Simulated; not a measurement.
# BGeH3 (triplet): PBE, r2SCAN, PBE0, B3LYP, wB97M-V over vertical spin and charge gaps, cc-pVTZ, part 2 of 3

Gaussian basis; cc-pVTZ, all electrons in the functionals. The steps go on from the part before.

## 14. PBE0, charge 0, quintet

in.yaml reads:

```yaml
crystal:
  periodic: [false, false, false]
  atoms:
    - {symbol: Ge, position_ang: [0.000000, 0.015295, 0.254755]}
    - {symbol: B, position_ang: [0.000000, -0.169422, -1.683611]}
    - {symbol: H, position_ang: [0.000000, 1.310352, 1.093730]}
    - {symbol: H, position_ang: [0.000000, -1.198297, 1.192594]}
    - {symbol: H, position_ang: [0.000000, 0.602851, -2.587791]}
basis:
  gaussian: {orbitals: cc-pVTZ}
magnetization: {spin_polarized: true, initial_magnetization: 4}
hamiltonian: {xc: {name: PBE0}}
output: {forces: true, orbitals: {seedname: orbitals}}
```

Started as:

```bash
$ dft run in.yaml --threads 2 --pin off --events-out ev --progress --plain --max-ram 24576MiB --backend cuda --devices 0, --max-vram 18GiB
```

Log, shortened:

```text
Functional definition: PBE0
  name "PBE0"
  cite "Adamo & Barone, J. Chem. Phys. 110, 6158 (1999) doi:10.1063/1.478522"
  cite "Perdew, Burke & Ernzerhof, Phys. Rev. Lett. 77, 3865 (1996) doi:10.1103/PhysRevLett.77.3865"
  parent pbe
[...]
806 factors; their error is unknown
[...]
mean field -57227.28935413 eV, -2103.0640937145 hartree, gradient 6.1e-5 eV, S^2 6.004632; 2 other end points of the search recorded, 0 dependent functions left out
[...]
Atom 1 at     0.000000    -0.169422    -1.683611 Å, force     0.000000    -2.333186    -2.797707 eV/Å
Atom 2 at     0.000000     1.310352     1.093730 Å, force     0.000000     0.176424    -0.359308 eV/Å
Atom 3 at     0.000000    -1.198297     1.192594 Å, force    -0.000000    -0.576464    -0.638574 eV/Å
Atom 4 at     0.000000     0.602851    -2.587791 Å, force    -0.000000     1.145607     0.080128 eV/Å
Dipole moment:    -0.000000     0.086738     0.270584 e Å
```

It took 3.1 s on 1 × H100 (card shared with other runs) with 2 threads of AMD EPYC 7R13, shared host; peak host memory 0.8 GiB.

From the report: ⟨S²⟩ of the determinant 6.005 (pure quintet: 6.00).

From charge 0, triplet: +5.449 eV.

## 15. PBE0, charge 1, doublet

in.yaml, as its differences from that of step 14:

```diff
@@ -10,3 +10,4 @@
   gaussian: {orbitals: cc-pVTZ}
-magnetization: {spin_polarized: true, initial_magnetization: 4}
+total_charge: 1
+magnetization: {spin_polarized: true, initial_magnetization: 1}
 hamiltonian: {xc: {name: PBE0}}
```

Same command.

Log, shortened:

```text
Functional definition: PBE0
  name "PBE0"
  cite "Adamo & Barone, J. Chem. Phys. 110, 6158 (1999) doi:10.1063/1.478522"
  cite "Perdew, Burke & Ernzerhof, Phys. Rev. Lett. 77, 3865 (1996) doi:10.1103/PhysRevLett.77.3865"
  parent pbe
[...]
806 factors; their error is unknown
[...]
mean field -57224.66186370 eV, -2102.9675352221 hartree, gradient 1.6e-5 eV, S^2 0.754901; 1 other end points of the search recorded, 0 dependent functions left out
[...]
Atom 1 at     0.000000    -0.169422    -1.683611 Å, force     0.000000     2.240893     0.531319 eV/Å
Atom 2 at     0.000000     1.310352     1.093730 Å, force     0.000000     0.046436    -0.711119 eV/Å
Atom 3 at     0.000000    -1.198297     1.192594 Å, force    -0.000000     0.053995    -0.243800 eV/Å
Atom 4 at     0.000000     0.602851    -2.587791 Å, force    -0.000000    -1.097466    -0.699960 eV/Å
Dipole moment:    -0.000000    -0.066686    -0.485341 e Å
```

It took 4 s on 1 × H100 (card shared with other runs) with 2 threads of AMD EPYC 7R13, shared host; peak host memory 0.8 GiB.

From the report: ⟨S²⟩ of the determinant 0.755 (pure doublet: 0.75).

From charge 0, triplet: +8.076 eV.

## 16. PBE0, charge 1, quartet

in.yaml, as its differences from that of step 15:

```diff
@@ -11,3 +11,3 @@
 total_charge: 1
-magnetization: {spin_polarized: true, initial_magnetization: 1}
+magnetization: {spin_polarized: true, initial_magnetization: 3}
 hamiltonian: {xc: {name: PBE0}}
```

Launched as before.

Log, shortened:

```text
Functional definition: PBE0
  name "PBE0"
  cite "Adamo & Barone, J. Chem. Phys. 110, 6158 (1999) doi:10.1063/1.478522"
  cite "Perdew, Burke & Ernzerhof, Phys. Rev. Lett. 77, 3865 (1996) doi:10.1103/PhysRevLett.77.3865"
  parent pbe
[...]
806 factors; their error is unknown
[...]
mean field -57221.30549015 eV, -2102.8441907692 hartree, gradient 5.5e-5 eV, S^2 3.754133; 2 other end points of the search recorded, 0 dependent functions left out
[...]
Atom 1 at     0.000000    -0.169422    -1.683611 Å, force     0.000000    -2.391337    -0.803980 eV/Å
Atom 2 at     0.000000     1.310352     1.093730 Å, force    -0.000000     0.194166    -0.455672 eV/Å
Atom 3 at     0.000000    -1.198297     1.192594 Å, force    -0.000000    -0.961178    -0.562768 eV/Å
Atom 4 at     0.000000     0.602851    -2.587791 Å, force    -0.000000     1.318694    -0.158362 eV/Å
Dipole moment:    -0.000000     0.042475    -0.189780 e Å
```

Wall time 5.5 s (1 × H100 (card shared with other runs) with 2 threads of AMD EPYC 7R13, shared host); peak host memory 0.8 GiB.

From the report: ⟨S²⟩ of the determinant 3.754 (pure quartet: 3.75).

From charge 0, triplet: +11.433 eV.

## 17. B3LYP, charge 0, triplet

in.yaml, as its differences from that of step 16:

```diff
@@ -10,5 +10,3 @@
   gaussian: {orbitals: cc-pVTZ}
-total_charge: 1
-magnetization: {spin_polarized: true, initial_magnetization: 3}
-hamiltonian: {xc: {name: PBE0}}
-output: {forces: true, orbitals: {seedname: orbitals}}
+magnetization: {spin_polarized: true, initial_magnetization: 2}
+hamiltonian: {xc: {name: B3LYP}}
```

The command is unchanged.

Log, shortened:

```text
Functional definition: B3LYP
  name "B3LYP"
  cite "Stephens, Devlin, Chabalowski & Frisch, J. Phys. Chem. 98, 11623 (1994) doi:10.1021/j100096a001"
  cite "Becke, Phys. Rev. A 38, 3098 (1988) doi:10.1103/PhysRevA.38.3098"
  cite "Lee, Yang & Parr, Phys. Rev. B 37, 785 (1988) doi:10.1103/PhysRevB.37.785"
  cite "Vosko, Wilk & Nusair, Can. J. Phys. 58, 1200 (1980) doi:10.1139/p80-159"
[...]
806 factors; their error is unknown
[...]
mean field -57242.40381990 eV, -2103.6195400866 hartree, gradient 6.9e-5 eV, S^2 2.003654; 0 other end points of the search recorded, 0 dependent functions left out
reference -57242.40404049 eV, -2103.6195481931 hartree; 21, 19 occupied and 94, 96 virtual orbitals, 806 factors
Total energy: -57242.40404049 eV, -2103.6195481931 hartree
```

Run time: 4.8 s. Hardware: 1 × H100 (card shared with other runs) with 2 threads of AMD EPYC 7R13, shared host; peak host memory 0.78 GiB.

From the report: ⟨S²⟩ of the determinant 2.004 (pure triplet: 2.00).

## 18. B3LYP, charge 0, singlet

in.yaml, as its differences from that of step 17:

```diff
@@ -10,3 +10,3 @@
   gaussian: {orbitals: cc-pVTZ}
-magnetization: {spin_polarized: true, initial_magnetization: 2}
+magnetization: {spin_polarized: true, initial_magnetization: 0}
 hamiltonian: {xc: {name: B3LYP}}
```

Started as:

```bash
$ dft run in.yaml --threads 1 --pin off --events-out ev --progress --plain --max-ram 4096MiB --backend cpu
```

Log, shortened:

```text
Functional definition: B3LYP
  name "B3LYP"
  cite "Stephens, Devlin, Chabalowski & Frisch, J. Phys. Chem. 98, 11623 (1994) doi:10.1021/j100096a001"
  cite "Becke, Phys. Rev. A 38, 3098 (1988) doi:10.1103/PhysRevA.38.3098"
  cite "Lee, Yang & Parr, Phys. Rev. B 37, 785 (1988) doi:10.1103/PhysRevB.37.785"
  cite "Vosko, Wilk & Nusair, Can. J. Phys. 58, 1200 (1980) doi:10.1139/p80-159"
[...]
806 factors; their error is unknown
[...]
mean field -57242.33791060 eV, -2103.6171179644 hartree, gradient 2.8e-6 eV, S^2 0.609751; 9 other end points of the search recorded, 0 dependent functions left out
reference -57242.33813223 eV, -2103.6171261090 hartree; 20, 20 occupied and 95, 95 virtual orbitals, 806 factors
Total energy: -57242.33813223 eV, -2103.6171261090 hartree
```

It took 22 s on 1 thread of AMD EPYC 7R13, shared host; peak memory 0.38 GiB.

From the report: ⟨S²⟩ of the determinant 0.610 (pure singlet: 0.00). The determinant is far from a pure spin state, so its energy mixes those of several spin states (harmless only where they are near-degenerate, as at dissociation).

From charge 0, triplet: +0.066 eV.

## 19. B3LYP, charge 0, quintet

in.yaml, as its differences from that of step 18:

```diff
@@ -10,3 +10,3 @@
   gaussian: {orbitals: cc-pVTZ}
-magnetization: {spin_polarized: true, initial_magnetization: 0}
+magnetization: {spin_polarized: true, initial_magnetization: 4}
 hamiltonian: {xc: {name: B3LYP}}
```

Started as:

```bash
$ dft run in.yaml --threads 2 --pin off --events-out ev --progress --plain --max-ram 24576MiB --backend cuda --devices 0, --max-vram 18GiB
```

Log, shortened:

```text
Functional definition: B3LYP
  name "B3LYP"
  cite "Stephens, Devlin, Chabalowski & Frisch, J. Phys. Chem. 98, 11623 (1994) doi:10.1021/j100096a001"
  cite "Becke, Phys. Rev. A 38, 3098 (1988) doi:10.1103/PhysRevA.38.3098"
  cite "Lee, Yang & Parr, Phys. Rev. B 37, 785 (1988) doi:10.1103/PhysRevB.37.785"
  cite "Vosko, Wilk & Nusair, Can. J. Phys. 58, 1200 (1980) doi:10.1139/p80-159"
[...]
806 factors; their error is unknown
[...]
mean field -57236.75519004 eV, -2103.4119567679 hartree, gradient 5.9e-5 eV, S^2 6.003939; 2 other end points of the search recorded, 0 dependent functions left out
reference -57236.75541996 eV, -2103.4119652174 hartree; 22, 18 occupied and 93, 97 virtual orbitals, 806 factors
Total energy: -57236.75541996 eV, -2103.4119652174 hartree
```

Run time: 3.6 s. Hardware: 1 × H100 (card shared with other runs) with 2 threads of AMD EPYC 7R13, shared host; peak host memory 0.78 GiB.

From the report: ⟨S²⟩ of the determinant 6.004 (pure quintet: 6.00).

From charge 0, triplet: +5.649 eV.

## 20. B3LYP, charge 1, doublet

in.yaml, as its differences from that of step 19:

```diff
@@ -10,3 +10,4 @@
   gaussian: {orbitals: cc-pVTZ}
-magnetization: {spin_polarized: true, initial_magnetization: 4}
+total_charge: 1
+magnetization: {spin_polarized: true, initial_magnetization: 1}
 hamiltonian: {xc: {name: B3LYP}}
```

Launched as before.

Log, shortened:

```text
Functional definition: B3LYP
  name "B3LYP"
  cite "Stephens, Devlin, Chabalowski & Frisch, J. Phys. Chem. 98, 11623 (1994) doi:10.1021/j100096a001"
  cite "Becke, Phys. Rev. A 38, 3098 (1988) doi:10.1103/PhysRevA.38.3098"
  cite "Lee, Yang & Parr, Phys. Rev. B 37, 785 (1988) doi:10.1103/PhysRevB.37.785"
  cite "Vosko, Wilk & Nusair, Can. J. Phys. 58, 1200 (1980) doi:10.1139/p80-159"
[...]
806 factors; their error is unknown
[...]
mean field -57234.39067775 eV, -2103.3250625440 hartree, gradient 2.6e-5 eV, S^2 0.753205; 1 other end points of the search recorded, 0 dependent functions left out
reference -57234.39090577 eV, -2103.3250709235 hartree; 20, 19 occupied and 95, 96 virtual orbitals, 806 factors
Total energy: -57234.39090577 eV, -2103.3250709235 hartree
```

Wall time 3.5 s (1 × H100 (card shared with other runs) with 2 threads of AMD EPYC 7R13, shared host); peak host memory 0.78 GiB.

From the report: ⟨S²⟩ of the determinant 0.753 (pure doublet: 0.75).

From charge 0, triplet: +8.013 eV.

## 21. B3LYP, charge 1, quartet

in.yaml, as its differences from that of step 20:

```diff
@@ -11,3 +11,3 @@
 total_charge: 1
-magnetization: {spin_polarized: true, initial_magnetization: 1}
+magnetization: {spin_polarized: true, initial_magnetization: 3}
 hamiltonian: {xc: {name: B3LYP}}
```

Same command.

Log, shortened:

```text
Functional definition: B3LYP
  name "B3LYP"
  cite "Stephens, Devlin, Chabalowski & Frisch, J. Phys. Chem. 98, 11623 (1994) doi:10.1021/j100096a001"
  cite "Becke, Phys. Rev. A 38, 3098 (1988) doi:10.1103/PhysRevA.38.3098"
  cite "Lee, Yang & Parr, Phys. Rev. B 37, 785 (1988) doi:10.1103/PhysRevB.37.785"
  cite "Vosko, Wilk & Nusair, Can. J. Phys. 58, 1200 (1980) doi:10.1139/p80-159"
[...]
806 factors; their error is unknown
[...]
mean field -57230.89152815 eV, -2103.1964711679 hartree, gradient 8.4e-6 eV, S^2 3.754469; 2 other end points of the search recorded, 0 dependent functions left out
reference -57230.89175417 eV, -2103.1964794740 hartree; 21, 18 occupied and 94, 97 virtual orbitals, 806 factors
Total energy: -57230.89175417 eV, -2103.1964794740 hartree
```

Wall time 4.4 s (1 × H100 (card shared with other runs) with 2 threads of AMD EPYC 7R13, shared host); peak host memory 0.78 GiB.

From the report: ⟨S²⟩ of the determinant 3.754 (pure quartet: 3.75).

From charge 0, triplet: +11.512 eV.

## 22. wB97M-V, charge 0, triplet

in.yaml, as its differences from that of step 21:

```diff
@@ -10,4 +10,4 @@
   gaussian: {orbitals: cc-pVTZ}
-total_charge: 1
-magnetization: {spin_polarized: true, initial_magnetization: 3}
-hamiltonian: {xc: {name: B3LYP}}
+magnetization: {spin_polarized: true, initial_magnetization: 2}
+hamiltonian: {xc: {name: wB97M-V}}
+output: {forces: true, orbitals: {seedname: orbitals}}
```

Launched as before.

Log:

```text
Functional definition: wB97M-V
  name "wB97M-V"
  cite "Mardirossian & Head-Gordon, J. Chem. Phys. 144, 214110 (2016) doi:10.1063/1.4952647"
  cite "Becke, J. Chem. Phys. 107, 8554 (1997) doi:10.1063/1.475007"
  cite "Vydrov & Van Voorhis, J. Chem. Phys. 133, 244103 (2010) doi:10.1063/1.3521275"
  # Of w^i u^j: cxij and so on, Table III.
  parameter omega = 0.3/bohr
  parameter cx = 0.15
  parameter cx01 = 1.007
  parameter cx10 = 0.259
  parameter css00 = 0.443
  parameter css04 = -1.437
  parameter css10 = -4.535
  parameter css20 = -3.390
  parameter css43 = 4.278
  parameter cos00 = 1.000
  parameter cos10 = 1.358
  parameter cos20 = 2.924
  parameter cos21 = -8.812
  parameter cos60 = -1.390
  parameter cos61 = 9.142
  parameter b = 6.0
  parameter c = 0.01
  gx(w, u) = 1 - cx + cx01*u + cx10*w
  gss(w, u) = css00 + css04*u^4 + css10*w + css20*w^2 + css43*w^4*u^3
  gos(w, u) = cos00 + cos10*w + (cos20 + cos21*u)*w^2 + (cos60 + cos61*u)*w^6
  exchange = spin_sum(e_x_unif_sr(omega)*gx(b97_w, b97_u_x)) + cx*exact_x_sr(omega) + exact_x_lr(omega)
  correlation = spin_sum(e_c_pw_mod_same_spin*gss(b97_w, b97_u_same))
      + integral(e_c_pw_mod_opposite_spin*gos(b97_w_opposite, b97_u_opposite)) + vv10(b, c)
799 factors; their error is unknown
173 factors; integrals over basis functions are off by at most 1.2e-5 eV
mean field evaluation 1: about -57236.0639 eV, gradient 1.2e1 eV
mean field evaluation 2: about -57236.5944 eV, gradient 8.0e0 eV
mean field evaluation 4: about -57236.8502 eV, gradient 5.3e-1 eV
mean field evaluation 8: about -57236.9763 eV, gradient 2.0e-1 eV
mean field evaluation 16: about -57236.9765 eV, gradient 3.8e-4 eV
mean field -57236.97654980 eV, -2103.4200915890 hartree, gradient 3.7e-5 eV, S^2 2.002940; 0 other end points of the search recorded, 0 dependent functions left out
the calculation of the forces begins
reference -57236.97659136 eV, -2103.4200931163 hartree; 21, 19 occupied and 94, 96 virtual orbitals, 799 factors
Total energy: -57236.97659136 eV, -2103.4200931163 hartree
Atom 0 at     0.000000     0.015295     0.254755 Å, force     0.000000    -0.032318     0.084895 eV/Å
Atom 1 at     0.000000    -0.169422    -1.683611 Å, force     0.000000     0.176687    -0.007988 eV/Å
Atom 2 at     0.000000     1.310352     1.093730 Å, force     0.000000    -0.127565    -0.104796 eV/Å
Atom 3 at     0.000000    -1.198297     1.192594 Å, force    -0.000000     0.124256    -0.103180 eV/Å
Atom 4 at     0.000000     0.602851    -2.587791 Å, force    -0.000000    -0.141060     0.131070 eV/Å
Dipole moment:    -0.000000     0.091430     0.243047 e Å
```

Run time: 13 s. Hardware: 1 × H100 (card shared with other runs) with 2 threads of AMD EPYC 7R13, shared host; peak host memory 0.87 GiB.

From the report: ⟨S²⟩ of the determinant 2.003 (pure triplet: 2.00).

## 23. wB97M-V, charge 0, singlet

in.yaml, as its differences from that of step 22:

```diff
@@ -10,4 +10,4 @@
   gaussian: {orbitals: cc-pVTZ}
-magnetization: {spin_polarized: true, initial_magnetization: 2}
+magnetization: {spin_polarized: true, initial_magnetization: 0}
 hamiltonian: {xc: {name: wB97M-V}}
-output: {forces: true, orbitals: {seedname: orbitals}}
+output: {orbitals: {seedname: orbitals}}
```

Started as:

```bash
$ dft run in.yaml --threads 1 --pin off --events-out ev --progress --plain --max-ram 4096MiB --backend cpu
```

Log, shortened:

```text
Functional definition: wB97M-V
  name "wB97M-V"
  cite "Mardirossian & Head-Gordon, J. Chem. Phys. 144, 214110 (2016) doi:10.1063/1.4952647"
  cite "Becke, J. Chem. Phys. 107, 8554 (1997) doi:10.1063/1.475007"
  cite "Vydrov & Van Voorhis, J. Chem. Phys. 133, 244103 (2010) doi:10.1063/1.3521275"
  # Of w^i u^j: cxij and so on, Table III.
[...]
  gx(w, u) = 1 - cx + cx01*u + cx10*w
[...]
      + integral(e_c_pw_mod_opposite_spin*gos(b97_w_opposite, b97_u_opposite)) + vv10(b, c)
799 factors; their error is unknown
173 factors; integrals over basis functions are off by at most 1.2e-5 eV
[...]
mean field -57236.82940358 eV, -2103.4146840651 hartree, gradient 7.1e-6 eV, S^2 0.377196; 8 other end points of the search recorded, 0 dependent functions left out
reference -57236.82944568 eV, -2103.4146856124 hartree; 20, 20 occupied and 95, 95 virtual orbitals, 799 factors
Total energy: -57236.82944568 eV, -2103.4146856124 hartree
```

Wall time 43 s (1 thread of AMD EPYC 7R13, shared host); peak memory 0.48 GiB.

From the report: ⟨S²⟩ of the determinant 0.377 (pure singlet: 0.00).

From charge 0, triplet: +0.147 eV.

## 24. wB97M-V, charge 0, quintet

in.yaml, as its differences from that of step 23:

```diff
@@ -10,4 +10,4 @@
   gaussian: {orbitals: cc-pVTZ}
-magnetization: {spin_polarized: true, initial_magnetization: 0}
+magnetization: {spin_polarized: true, initial_magnetization: 4}
 hamiltonian: {xc: {name: wB97M-V}}
-output: {orbitals: {seedname: orbitals}}
+output: {forces: true, orbitals: {seedname: orbitals}}
```

Started as:

```bash
$ dft run in.yaml --threads 2 --pin off --events-out ev --progress --plain --max-ram 24576MiB --backend cuda --devices 0, --max-vram 18GiB
```

Log:

```text
Functional definition: wB97M-V
  name "wB97M-V"
  cite "Mardirossian & Head-Gordon, J. Chem. Phys. 144, 214110 (2016) doi:10.1063/1.4952647"
  cite "Becke, J. Chem. Phys. 107, 8554 (1997) doi:10.1063/1.475007"
  cite "Vydrov & Van Voorhis, J. Chem. Phys. 133, 244103 (2010) doi:10.1063/1.3521275"
  # Of w^i u^j: cxij and so on, Table III.
  parameter omega = 0.3/bohr
  parameter cx = 0.15
  parameter cx01 = 1.007
  parameter cx10 = 0.259
  parameter css00 = 0.443
  parameter css04 = -1.437
  parameter css10 = -4.535
  parameter css20 = -3.390
  parameter css43 = 4.278
  parameter cos00 = 1.000
  parameter cos10 = 1.358
  parameter cos20 = 2.924
  parameter cos21 = -8.812
  parameter cos60 = -1.390
  parameter cos61 = 9.142
  parameter b = 6.0
  parameter c = 0.01
  gx(w, u) = 1 - cx + cx01*u + cx10*w
  gss(w, u) = css00 + css04*u^4 + css10*w + css20*w^2 + css43*w^4*u^3
  gos(w, u) = cos00 + cos10*w + (cos20 + cos21*u)*w^2 + (cos60 + cos61*u)*w^6
  exchange = spin_sum(e_x_unif_sr(omega)*gx(b97_w, b97_u_x)) + cx*exact_x_sr(omega) + exact_x_lr(omega)
  correlation = spin_sum(e_c_pw_mod_same_spin*gss(b97_w, b97_u_same))
      + integral(e_c_pw_mod_opposite_spin*gos(b97_w_opposite, b97_u_opposite)) + vv10(b, c)
799 factors; their error is unknown
173 factors; integrals over basis functions are off by at most 1.2e-5 eV
mean field evaluation 1: about -57229.7968 eV, gradient 1.3e1 eV
mean field evaluation 2: about -57230.6718 eV, gradient 9.2e0 eV
mean field evaluation 4: about -57231.1199 eV, gradient 8.8e-1 eV
mean field evaluation 8: about -57231.1697 eV, gradient 1.8e-1 eV
mean field evaluation 16: about -57231.2942 eV, gradient 2.1e-3 eV
mean field -57231.29422888 eV, -2103.2112701468 hartree, gradient 4.4e-5 eV, S^2 6.002830; 0 other end points of the search recorded, 0 dependent functions left out
the calculation of the forces begins
reference -57231.29426935 eV, -2103.2112716340 hartree; 22, 18 occupied and 93, 97 virtual orbitals, 799 factors
Total energy: -57231.29426935 eV, -2103.2112716340 hartree
Atom 0 at     0.000000     0.015295     0.254755 Å, force     0.000000     1.544703     4.079979 eV/Å
Atom 1 at     0.000000    -0.169422    -1.683611 Å, force     0.000000    -2.231335    -3.015530 eV/Å
Atom 2 at     0.000000     1.310352     1.093730 Å, force     0.000000     0.041030    -0.469589 eV/Å
Atom 3 at     0.000000    -1.198297     1.192594 Å, force    -0.000000    -0.428049    -0.725570 eV/Å
Atom 4 at     0.000000     0.602851    -2.587791 Å, force    -0.000000     1.073652     0.130710 eV/Å
Dipole moment:    -0.000000     0.099487     0.278430 e Å
```

It took 4.5 s on 1 × H100 (card shared with other runs) with 2 threads of AMD EPYC 7R13, shared host; peak host memory 0.86 GiB.

From the report: ⟨S²⟩ of the determinant 6.003 (pure quintet: 6.00).

From charge 0, triplet: +5.682 eV.

[end of part 2 of 3]
